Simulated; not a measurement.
# GaPHS (doublet): correlated methods under varied settings at distance P1–Ga2 = 2.539 Å

What do other methods and options give for GaPHS (doublet) at this geometry, and how long do they take?

Computed with an electronic-structure code, Gaussian basis. Level: the settings change from run to run.

49 further runs of the same task are left out: 7 for a known fault of the program, 4 for a mislabelled method, 30 that didn't finish, 8 set aside as unsound or not needed.

### 1 The geometry

The geometry derives from a PBE0/def2-TZVP stationary point (not a proven minimum). One bond is set to the value named and the two fragments are kept rigid. No spin-orbit coupling is included. The filled d shell of Ga may be among the frozen orbitals whatever the setting's name suggests; the logs give the count.

4 atoms, charge 0, spin multiplicity 2.

Atoms are counted from 1 here; the program's logs count them from 0.

Bond lengths: P1–Ga2 2.539 Å, P1–H4 1.428 Å, Ga2–S3 2.019 Å. Angles: Ga2–P1–H4 89.2°, P1–Ga2–S3 178.3°.

### 2 CASCI(3,4)/STO-3G

in.yaml

```yaml
crystal:
  periodic: [false, false, false]
  atoms:
    - {symbol: P, position_ang: [-0.000004, -0.404237, 1.765666]}
    - {symbol: Ga, position_ang: [0.000010, -0.315064, -0.771768]}
    - {symbol: S, position_ang: [-0.000003, -0.303699, -2.790817]}
    - {symbol: H, position_ang: [-0.000003, 1.023000, 1.796919]}
basis:
  gaussian: {orbitals: STO-3G}
magnetization: {spin_polarized: false, initial_magnetization: 1}
correlation: {active_space: {window: {electrons: 3, orbitals: 4}, fixed_orbitals: true}}
scf: {lower_state_search: light}
output: {forces: true}
```

Launch:

```sh
$ dft run in.yaml --threads 1 --pin off --events-out ev --progress --plain --max-ram 2393MiB
```

What it wrote:

```text
Functional definition: HF
  name "HF"
  cite "Fock, Z. Phys. 61, 126 (1930) doi:10.1007/BF01340294"
  parent pbe
  exchange = exact_x
  correlation = 0
381 factors; integrals over basis functions are off by at most 2.4e-5 eV
mean field evaluation 1: about -71604.0156 eV, gradient 2.5e1 eV
mean field evaluation 2: about -71604.0358 eV, gradient 2.5e1 eV
mean field evaluation 4: about -71607.8157 eV, gradient 4.8e0 eV
mean field evaluation 8: about -71608.0699 eV, gradient 1.4e-3 eV
mean field evaluation 16: about -71601.4102 eV, gradient 1.2e1 eV
mean field evaluation 32: about -71609.3279 eV, gradient 3.8e-3 eV
mean field evaluation 64: about -71609.3011 eV, gradient 8.3e-1 eV
mean field evaluation 96: about -71602.8026 eV, gradient 6.1e0 eV
mean field -71609.32788775 eV, -2631.5942613289 hartree, gradient 1.2e-6 eV, S^2 0.750000; 10 other end points of the search recorded, 0 dependent functions left out
reference -71609.32788775 eV, -2631.5942613289 hartree; 32, 31 occupied and 5, 6 virtual orbitals, 381 factors
state -71609.97560281 eV, -2631.6180644184 hartree
the calculation of the forces begins
Total energy: -71609.97560281 eV, -2631.6180644184 hartree
Atom 0 at    -0.000004    -0.404237     1.765666 Å, force     0.000015     1.345267    -4.929505 eV/Å
Atom 1 at     0.000010    -0.315064    -0.771768 Å, force     0.000003    -0.241021     4.389449 eV/Å
Atom 2 at    -0.000003    -0.303699    -2.790817 Å, force    -0.000015     0.019583     0.508767 eV/Å
Atom 3 at    -0.000003     1.023000     1.796919 Å, force    -0.000002    -1.123829     0.031289 eV/Å
Dipole moment:    -0.000010     0.082975     0.665859 e Å
```

Run time: 3.9 s. Hardware: 1 thread of Arm Neoverse V1, shared host.

From the report: 24 determinants; active occupations 1.83, 1.00, 0.17, 0.00.

### 3 CASSCF(1,2)/STO-3G

Edit in.yaml of step 2 so:

```diff
@@ -10,4 +10,3 @@
 magnetization: {spin_polarized: false, initial_magnetization: 1}
-correlation: {active_space: {window: {electrons: 3, orbitals: 4}, fixed_orbitals: true}}
-scf: {lower_state_search: light}
-output: {forces: true}
+correlation: {active_space: {window: {electrons: 1, orbitals: 2}}}
+accuracy: high
```

Launched as before.

What it wrote:

```text
Functional definition: HF
  name "HF"
  cite "Fock, Z. Phys. 61, 126 (1930) doi:10.1007/BF01340294"
  parent pbe
  exchange = exact_x
  correlation = 0
571 factors; integrals over basis functions are off by at most 7.2e-9 eV
mean field evaluation 1: about -71603.9943 eV, gradient 2.5e1 eV
mean field evaluation 2: about -71604.0337 eV, gradient 2.5e1 eV
mean field evaluation 4: about -71607.8180 eV, gradient 4.8e0 eV
mean field evaluation 8: about -71608.0709 eV, gradient 8.9e-2 eV
mean field evaluation 16: about -71602.9255 eV, gradient 1.0e1 eV
mean field evaluation 32: about -71609.2996 eV, gradient 1.3e0 eV
mean field evaluation 64: about -71609.2829 eV, gradient 4.5e-2 eV
mean field evaluation 96: about -71603.0029 eV, gradient 5.3e0 eV
mean field -71609.32796619 eV, -2631.5942642118 hartree, gradient 2.1e-8 eV, S^2 0.750000; 10 other end points of the search recorded, 0 dependent functions left out
reference -71609.32796619 eV, -2631.5942642118 hartree; 32, 31 occupied and 5, 6 virtual orbitals, 571 factors
state -71609.32796619 eV, -2631.5942642118 hartree
Total energy: -71609.32796619 eV, -2631.5942642118 hartree
```

Run time: 9.5 s. Hardware: 1 thread of Arm Neoverse V1, shared host.

From the report: 2 determinants; active occupations 1.00, 0.00. With so small a space the active step adds no correlation: the energy is the mean field's.

### 4 CCSD(T)/STO-3G

Edit in.yaml of step 3 so:

```diff
@@ -10,3 +10,4 @@
 magnetization: {spin_polarized: false, initial_magnetization: 1}
-correlation: {active_space: {window: {electrons: 1, orbitals: 2}}}
+hamiltonian: {xc: {name: PBE0}, pseudopotentials: {relativity: none}}
+correlation: {method: ccsd_t, electrons: valence}
 accuracy: high
```

The command is unchanged.

What it wrote:

```text
Functional definition: PBE0
  name "PBE0"
  cite "Adamo & Barone, J. Chem. Phys. 110, 6158 (1999) doi:10.1063/1.478522"
  cite "Perdew, Burke & Ernzerhof, Phys. Rev. Lett. 77, 3865 (1996) doi:10.1103/PhysRevLett.77.3865"
  parent pbe
  parameter a = 0.25
  parameter kappa = 0.804
  parameter beta = 0.06672455060314922
  exchange = (1 - a)*pbe_x(kappa = kappa, mu = beta*pi^2/3) + a*exact_x
  correlation = pbe_c(beta = beta)
571 factors; integrals over basis functions are off by at most 7.2e-9 eV
mean field evaluation 1: about -70644.3795 eV, gradient 3.0e2 eV
mean field evaluation 2: about -70644.3127 eV, gradient 3.0e2 eV
mean field evaluation 4: about -70768.1200 eV, gradient 3.5e2 eV
mean field evaluation 8: about -70797.9007 eV, gradient 3.9e2 eV
mean field evaluation 16: about -71665.1300 eV, gradient 2.6e-2 eV
mean field evaluation 32: about -71386.9710 eV, gradient 1.6e2 eV
mean field evaluation 64: about -71445.4498 eV, gradient 2.1e2 eV
mean field evaluation 96: about -71661.6590 eV, gradient 2.2e0 eV
mean field -71665.12519459 eV, -2633.6447745347 hartree, gradient 1.6e-8 eV, S^2 0.750000; 1 other end points of the search recorded, 0 dependent functions left out
unrestricted determinant -71609.85389970 eV, -2631.6135919116 hartree, S^2 2.1992
19 core orbitals not correlated: weight in the atoms' cores, before any rotation towards them, 0.999 or more for the frozen orbitals, at most 0.000 for the correlated occupied ones
reference -71606.73747399 eV, -2631.4990653792 hartree; 13, 12 occupied and 5, 6 virtual orbitals, 571 factors
second order -6.17523304 eV of doubles, -1.24996832 eV of singles
cycle   1  -4.31974306 eV  change     2.9e0 eV  update   3.6e-1
cycle   2  -5.87104112 eV  change    -1.6e0 eV  update   2.4e-1
cycle   3  -5.96862512 eV  change   -9.8e-2 eV  update   6.1e-2
cycle   4  -6.11893550 eV  change   -1.5e-1 eV  update   4.0e-2
cycle   5  -6.24168875 eV  change   -1.2e-1 eV  update   2.5e-2
cycle   6  -6.30321417 eV  change   -6.2e-2 eV  update   1.6e-2
cycle   7  -6.37061338 eV  change   -6.7e-2 eV  update   1.2e-2
cycle   8  -6.43215446 eV  change   -6.2e-2 eV  update   7.1e-3
cycle   9  -6.44184554 eV  change   -9.7e-3 eV  update   4.0e-3
cycle  10  -6.44734602 eV  change   -5.5e-3 eV  update   2.7e-3
cycle  11  -6.44797343 eV  change   -6.3e-4 eV  update   1.9e-3
cycle  12  -6.44994706 eV  change   -2.0e-3 eV  update   1.2e-3
cycle  13  -6.44837317 eV  change    1.6e-3 eV  update   8.7e-4
cycle  14  -6.44920749 eV  change   -8.3e-4 eV  update   5.6e-4
cycle  15  -6.44768049 eV  change    1.5e-3 eV  update   3.7e-4
cycle  16  -6.44759686 eV  change    8.4e-5 eV  update   2.6e-4
cycle  17  -6.44760147 eV  change   -4.6e-6 eV  update   2.0e-4
cycle  18  -6.44766354 eV  change   -6.2e-5 eV  update   1.5e-4
cycle  19  -6.44792324 eV  change   -2.6e-4 eV  update   9.9e-5
cycle  20  -6.44798064 eV  change   -5.7e-5 eV  update   6.7e-5
cycle  21  -6.44798716 eV  change   -6.5e-6 eV  update   4.5e-5
cycle  22  -6.44795119 eV  change    3.6e-5 eV  update   2.9e-5
cycle  23  -6.44798905 eV  change   -3.8e-5 eV  update   2.2e-5
cycle  24  -6.44798735 eV  change    1.7e-6 eV  update   1.7e-5
cycle  25  -6.44803605 eV  change   -4.9e-5 eV  update   1.3e-5
cycle  26  -6.44806125 eV  change   -2.5e-5 eV  update   9.3e-6
cycle  27  -6.44806861 eV  change   -7.4e-6 eV  update   6.6e-6
cycle  28  -6.44807541 eV  change   -6.8e-6 eV  update   5.1e-6
cycle  29  -6.44807087 eV  change    4.5e-6 eV  update   3.9e-6
cycle  30  -6.44807331 eV  change   -2.4e-6 eV  update   3.0e-6
cycle  31  -6.44807079 eV  change    2.5e-6 eV  update   2.3e-6
cycle  32  -6.44807388 eV  change   -3.1e-6 eV  update   1.6e-6
cycle  33  -6.44807223 eV  change    1.6e-6 eV  update   1.2e-6
cycle  34  -6.44807288 eV  change   -6.5e-7 eV  update   9.5e-7
cycle  35  -6.44807262 eV  change    2.6e-7 eV  update   6.5e-7
cycle  36  -6.44807228 eV  change    3.5e-7 eV  update   3.9e-7
cycle  37  -6.44807279 eV  change   -5.2e-7 eV  update   2.4e-7
cycle  38  -6.44807323 eV  change   -4.4e-7 eV  update   1.7e-7
cycle  39  -6.44807207 eV  change    1.2e-6 eV  update   2.6e-7
cycle  40  -6.44807227 eV  change   -1.9e-7 eV  update   1.4e-7
cycle  41  -6.44807200 eV  change    2.7e-7 eV  update   1.0e-7
cycle  42  -6.44807202 eV  change   -2.1e-8 eV  update   7.0e-8
cycle  43  -6.44807197 eV  change    4.8e-8 eV  update   5.3e-8
cycle  44  -6.44807203 eV  change   -5.7e-8 eV  update   4.1e-8
cycle  45  -6.44807200 eV  change    3.4e-8 eV  update   3.3e-8
cycle  46  -6.44807201 eV  change   -1.3e-8 eV  update   2.4e-8
cycle  47  -6.44807202 eV  change   -6.8e-9 eV  update   1.7e-8
cycle  48  -6.44807201 eV  change    9.0e-9 eV  update   1.1e-8
cycle  49  -6.44807201 eV  change   -3.5e-9 eV  update   7.0e-9
cycle  50  -6.44807201 eV  change    2.5e-9 eV  update   4.1e-9
cycle  51  -6.44807201 eV  change    1.1e-9 eV  update   2.7e-9
perturbative correction -0.86505191 eV, -0.0317900714 hartree
WARN: the results are in doubt because among natural orbitals full CI differs from the method by -0.092 eV
Total energy: -71614.05059791 eV, -2631.7678177262 hartree
In doubt: among natural orbitals full CI differs from the method by -0.092 eV
```

It took 12 s on 1 thread of Arm Neoverse V1, shared host.

From the report: correlation -7.3131 eV; T1 0.040; largest double amplitude 0.18. The orbitals are Kohn-Sham ones, so correlation energy and T1 don't compare with those on Hartree-Fock orbitals. Mind the lines of doubt at the end of the log.

### 5 CISD/cc-pVDZ

Edit in.yaml of step 4 so:

```diff
@@ -8,6 +8,5 @@
 basis:
-  gaussian: {orbitals: STO-3G}
+  gaussian: {orbitals: cc-pVDZ}
 magnetization: {spin_polarized: false, initial_magnetization: 1}
-hamiltonian: {xc: {name: PBE0}, pseudopotentials: {relativity: none}}
-correlation: {method: ccsd_t, electrons: valence}
-accuracy: high
+correlation: {active_space: {ras: {orbitals: [7, 1, 36], electrons: 15, max_holes: 2, max_particles: 2}, fixed_orbitals: true}}
+scf: {lower_state_search: off}
```

The command is unchanged.

What it wrote:

```text
Functional definition: HF
  name "HF"
  cite "Fock, Z. Phys. 61, 126 (1930) doi:10.1007/BF01340294"
  parent pbe
  exchange = exact_x
  correlation = 0
these checks for a lower state are left out or cut short: stability, starts, cluster_reference, orbital_swaps, neighbouring_geometries, increment
754 factors; integrals over basis functions are off by at most 9.6e-4 eV
mean field evaluation 1: about -72436.6326 eV, gradient 2.2e1 eV
mean field evaluation 2: about -72436.6475 eV, gradient 2.2e1 eV
mean field evaluation 4: about -72438.5470 eV, gradient 7.5e0 eV
mean field evaluation 8: about -72438.9406 eV, gradient 5.4e-1 eV
mean field evaluation 16: about -72438.9434 eV, gradient 1.9e-6 eV
mean field -72438.94336992 eV, -2662.0820679651 hartree, gradient 1.9e-6 eV, S^2 0.750000; 0 other end points of the search recorded, 0 dependent functions left out
reference -72438.94336992 eV, -2662.0820679651 hartree; 32, 31 occupied and 36, 37 virtual orbitals, 754 factors
state -72446.53178613 eV, -2662.3609371173 hartree
Total energy: -72446.53178613 eV, -2662.3609371173 hartree
Checks for a lower state left out: stability, starts, cluster_reference, orbital_swaps, neighbouring_geometries, increment
```

Run time: 11 s. Hardware: 1 thread of Arm Neoverse V1, shared host.

From the report: 164,852 determinants.

(Continued in part 2 of 2.)
